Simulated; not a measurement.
**LaHg2: response to strain**

LaHg2 is deformed so: zz strain of -1 %. What stress and forces result, by LAPW, PAW and all-electron datasets made for the crystal?

Program: an electronic-structure code. Level of theory: DFT LDA, scalar-relativistic. These are calculated values, not measurements.

## Step 1: The system as given

The structure is hexagonal, space group P6/mmm (No. 191). The conventional cell has a = 4.958 Å, b = 4.958 Å, c = 3.640 Å, α = 90.00°, β = 90.00°, γ = 120.00°. La (site symmetry 6/mmm) has 12 Hg at 3.39 Å and 2 La at 3.64 Å in its first shell of neighbours. Around Hg (site symmetry -6m2) lie 3 Hg at 2.86 Å and 6 La at 3.39 Å.

As a file:

```cif
data_structure
_symmetry_space_group_name_H-M 'P 1'
_symmetry_Int_Tables_number 1
_cell_length_a 4.9580
_cell_length_b 4.9580
_cell_length_c 3.6400
_cell_angle_alpha 90.000
_cell_angle_beta 90.000
_cell_angle_gamma 120.000
_cell_volume 77.49
loop_
_atom_site_label
_atom_site_type_symbol
_atom_site_fract_x
_atom_site_fract_y
_atom_site_fract_z
_atom_site_occupancy
La1 La 0.00000 0.00000 0.00000 1
Hg1 Hg 0.33333 0.66667 0.50000 1
Hg2 Hg 0.66667 0.33333 0.50000 1
```

Atoms are numbered in the order of the input: La1, Hg2, Hg3.

## Step 2: After the deformation

Space group P6/mmm before, P6/mmm after.

## Step 3: All-electron LAPW

Contents of input.yaml:

```yaml
crystal:
  lattice:
    - [4.9579982887, 0.0, 0.0]
    - [-2.4789991444, 4.29375247, 0.0]
    - [0.0, 0.0, 3.6036]
  atoms:
    - { symbol: La, position: [0.0, 0.0, 0.0] }
    - { symbol: Hg, position: [0.3333333333, 0.6666666667, 0.5] }
    - { symbol: Hg, position: [0.6666666667, 0.3333333333, 0.5] }
kpoints:
  mp_grid: { grid: [8, 8, 9] }
  band_path:
    path:
      - [0.0, 0.0, 0.0]
      - [0.5, 0.0, 0.0]
      - [0.3333333333, 0.3333333333, 0.0]
      - [0.0, 0.0, 0.0]
      - [0.0, 0.0, 0.5]
      - [0.5, 0.0, 0.5]
      - [0.3333333333, 0.3333333333, 0.5]
      - [0.0, 0.0, 0.5]
      - [0.5, 0.0, 0.5]
    npoints: 5
scf:
  occupations: { method: fermi_dirac, width: 0.08 }
hamiltonian:
  xc: lda
  pseudopotentials: { kind: all_electron, lapw: { basis_error: 0.001 } }
output:
  forces: true
  stress: true
  eigenvalues: true
```

The run is started by

```console
dft run input.yaml --threads 1 --pin off --max-ram 4096MiB --backend cpu --events-out ev --progress --plain --runs-dir out
```

Standard output, shortened:

```text
LAPW: plane waves up to 8.152 Å⁻¹, error target 1.0e-3 eV per atom; small_component_spin mean_spin; La in spheres of 1.431 Å, 29 of its electrons in bands, Dirac shells []; Hg in spheres of 1.431 Å, 44 of its electrons in bands, Dirac shells []
[...]
Pseudopotentials: kind: all_electron
Pseudopotential: La, LAPW, valence charge 29, Koelling and Harmon's equation, gaussian nucleus
Pseudopotential: Hg, LAPW, valence charge 44, Koelling and Harmon's equation, gaussian nucleus
Functional definition: SPW92
[...]
Crystal: 3 atoms, lattice volume = 76.715 Å³
Basis set: ecut = 253.20837511001545 eV, 705 PW (Γ), exchange–correlation at level 2
Bands: 71, of which v1, the nominal top of the filled ones, is band 59 counted from 1 (58 counted from 0)
Symmetry: 24 space group operations
Space group: P6/mmm (ITA 191), of the structure as read, at distance tolerance 4.2e-5 Å
k-points: 50 of 576
[...]
SCF iter   1: F=—  HF=-1298015.431828 eV  |F-HF|=—  |Δ(HF+E_count)|=         —  Δρ=3.04e-2  dr2=2.12e0  ethr=1.81e-3  ⟨swp⟩=2.0  Hψ=21673  notcnv=0
[...]
SCF iter   9: F=-1298014.325418 eV  HF=-1298014.325418 eV  |F-HF|=3.26e-9  |Δ(HF+E_count)|=   1.08e-7  Δρ=3.87e-6  dr2=7.96e-9  ethr=1.66e-10  ⟨swp⟩=2.9  Hψ=10535  notcnv=0
[...]
NSCF: frozen V_eff on 41 k-points
SCF converged after 9 iterations
Free energy (F): -1298014.325418 eV
[...]
E sigma→0 (E₀):  -1298014.299475 eV
Entropy (-TS):   -0.051886 eV (-17.295 meV/atom)
Fermi energy:    18.111478 eV
[...]
--- Forces (eV/Å), atoms counted from 1 ---
  atom   1  La    -0.00000000    -0.00000000     0.00000000
  atom   2  Hg     0.00000000    -0.00000000     0.00000000
  atom   3  Hg    -0.00000000     0.00000000     0.00000000
[...]
--- Stress (GPa, compression-positive) ---
       -2.324959      -0.000000       0.000000
       -0.000000      -2.324959       0.000000
        0.000000       0.000000      -3.084277
  P = ⅓ Tr σ = -2.5781 GPa (-25.781 kbar)
--- Band table (eV; the first three rows and the last of 50) ---
[...]
```

Run time: 39 s. Hardware: 1 thread of Intel Xeon 6975P-C (Granite Rapids), shared host; peak memory 0.65 GiB.

In short: pressure -2.58 GPa; no gap.

## Step 4: Frozen-core PAW

Contents of input.yaml:

```yaml
crystal:
  lattice:
    - [4.9579982887, 0.0, 0.0]
    - [-2.4789991444, 4.29375247, 0.0]
    - [0.0, 0.0, 3.6036]
  atoms:
    - { symbol: La, position: [0.0, 0.0, 0.0] }
    - { symbol: Hg, position: [0.3333333333, 0.6666666667, 0.5] }
    - { symbol: Hg, position: [0.6666666667, 0.3333333333, 0.5] }
kpoints:
  mp_grid: { grid: [8, 8, 9] }
scf:
  occupations: { method: fermi_dirac, width: 0.08 }
hamiltonian:
  xc: lda
  pseudopotentials: { kind: paw }
output:
  forces: true
  stress: true
  eigenvalues: true
  efg: { contact_densities: true }
```

The run is started by

```console
dft run input.yaml --threads 1 --pin off --max-ram 4096MiB --backend cpu --events-out ev --progress --plain --runs-dir out
```

Standard output, shortened:

```text
La, Hg: output.efg is read without spin–orbit coupling, which moves field gradients at and beside such atoms by some per cent and up to a factor of two; PAW files take it under magnetization.noncollinear and magnetization.spin_orbit
[...]
Pseudopotentials: kind: paw
Pseudopotential: La, paw, valence charge 11, recommended cutoff 420 eV (normal)
Pseudopotential: Hg, paw, valence charge 20, recommended cutoff 420 eV (normal)
Functional definition: SPW92
[...]
Crystal: 3 atoms, lattice volume = 76.715 Å³
Basis set: ecut = 420 eV, 1495 PW (Γ)
Bands: 31, of which v1, the nominal top of the filled ones, is band 26 counted from 1 (25 counted from 0)
Symmetry: 24 space group operations
Space group: P6/mmm (ITA 191), of the structure as read, at distance tolerance 4.2e-5 Å
k-points: 50 of 576
[...]
  atom   1  La    -0.00000000     0.00000000     0.00000000
  atom   2  Hg     0.00000000    -0.00000000     0.00000000
  atom   3  Hg    -0.00000000     0.00000000     0.00000000
[...]
--- Stress (GPa, compression-positive) ---
       -2.343957      -0.000000       0.000000
       -0.000000      -2.343957       0.000000
        0.000000       0.000000      -3.101638
  P = ⅓ Tr σ = -2.5965 GPa (-25.965 kbar)
--- PAW observables at the nuclei: V_zz in 10²¹ V/m², potentials from the cell's mean, atoms counted from 1 ---
  atom   1  La V_zz =    +8.016913   η = 0.0000   by run symmetry: allowed
            electrostatic potential = -9880.584978 V   contact ρ = 2238442.885713 e/Å³
  atom   2  Hg V_zz =   +27.329922   η = 0.0000   by run symmetry: allowed
            electrostatic potential = -16795.687793 V   contact ρ = 14075628.344044 e/Å³
  atom   3  Hg V_zz =   +27.329922   η = 0.0000   by run symmetry: allowed
            electrostatic potential = -16795.687793 V   contact ρ = 14075628.344044 e/Å³
--- Band table (eV; the first three rows and the last of 50) ---
[...]
```

Wall time 5 s (1 thread of Intel Xeon 6975P-C (Granite Rapids), shared host); peak memory 0.54 GiB.

Result: pressure -2.60 GPa; no gap; Vzz La1 8.02 (η = 0.00), Hg2 27.33 (η = 0.00) (10²¹ V/m²).

## Step 5: All-electron PAW on datasets made for the crystal

input.yaml, as its differences from that of step 4:

```diff
@@ -15,3 +15,3 @@
   xc: lda
-  pseudopotentials: { kind: paw }
+  pseudopotentials: { kind: all_electron, datasets: crystal }
 output:
```

The run is started by

```console
dft run input.yaml --threads 1 --pin off --max-ram 4096MiB --backend cpu --events-out ev --progress --plain --runs-dir out
```

Standard output, shortened:

```text
[...]
band count auto-derived: 30 (N_el = 35.0; filled up to band 18; 22 by the electrons, moments and atoms)
La, Hg: output.efg is read without spin–orbit coupling, which moves field gradients at and beside such atoms by some per cent and up to a factor of two; PAW files take it under magnetization.noncollinear and magnetization.spin_orbit
[...]
Pseudopotentials: kind: all_electron
Pseudopotential: La, paw, valence charge 11, recommended cutoff 260 eV (normal), Koelling and Harmon's equation, gaussian nucleus
Pseudopotential: Hg, paw, valence charge 12, recommended cutoff 260 eV (normal), Koelling and Harmon's equation, gaussian nucleus
Functional definition: SPW92
[...]
Crystal: 3 atoms, lattice volume = 76.715 Å³
Basis set: ecut = 260 eV, 741 PW (Γ)
Bands: 30, of which v1, the nominal top of the filled ones, is band 18 counted from 1 (17 counted from 0)
[...]
  atom   2  Hg     0.00000000    -0.00000000     0.00000000
  atom   3  Hg    -0.00000000     0.00000000     0.00000000
[...]
--- Stress (GPa, compression-positive) ---
       -2.322097      -0.000000       0.000000
       -0.000000      -2.322097       0.000000
        0.000000       0.000000      -3.084912
  P = ⅓ Tr σ = -2.5764 GPa (-25.764 kbar)
--- PAW observables at the nuclei: V_zz in 10²¹ V/m², potentials from the cell's mean, atoms counted from 1 ---
  atom   1  La V_zz =    +8.071681   η = 0.0000   by run symmetry: allowed
            electrostatic potential = -9875.714350 V   contact ρ = 2237955.835416 e/Å³
  atom   2  Hg V_zz =   +27.229480   η = 0.0000   by run symmetry: allowed
            electrostatic potential = -16788.954425 V   contact ρ = 14066390.954144 e/Å³
  atom   3  Hg V_zz =   +27.229480   η = 0.0000   by run symmetry: allowed
            electrostatic potential = -16788.954425 V   contact ρ = 14066390.954144 e/Å³
--- Band table (eV; the first three rows and the last of 50) ---
[... band rows left out ...]
[...]
```

It took 11 s on 1 thread of Intel Xeon 6975P-C (Granite Rapids), shared host; peak memory 0.68 GiB.

Result: pressure -2.58 GPa; no gap; Vzz La1 8.07 (η = 0.00), Hg2 27.23 (η = 0.00) (10²¹ V/m²).

## Step 6: Side by side

Stress (GPa, compression positive):

```csv
method,xx,yy,zz,yz,xz,xy
LAPW,-2.32,-2.32,-3.08,0.00,0.00,0.00
PAW,-2.34,-2.34,-3.10,0.00,0.00,0.00
crystal datasets,-2.32,-2.32,-3.08,0.00,0.00,0.00
```

```
          method  pressure (GPa)  Vzz La1 (10²¹ V/m²)  Vzz Hg2 (10²¹ V/m²)  SCF cycles, by the record's count
            LAPW           -2.58                    –                    –                                  9
             PAW           -2.60                 8.02                27.33                                  6
crystal datasets           -2.58                 8.07                27.23                                  9
```

## Step 7: Results

```
                                 quantity                                              value
                                 pressure  LAPW -2.58, PAW -2.60, crystal datasets -2.58 GPa
largest shear or deviatoric stress (LAPW)                                           0.51 GPa
```

The largest part of the stress beyond the pressure is 0.51 GPa in size, in the zz component; the atoms are carried along and not relaxed. No run of the undeformed cell stands beside it, so pressure and stress hold what the given cell had before the change, as far as its symmetry allows. PAW: stress within 0.02 GPa of LAPW. Crystal datasets: stress within 0.01 GPa of LAPW. Spin-orbit coupling is left out, though the cell holds Hg; in elements this heavy it can shift bands and gaps by tenths of an eV.
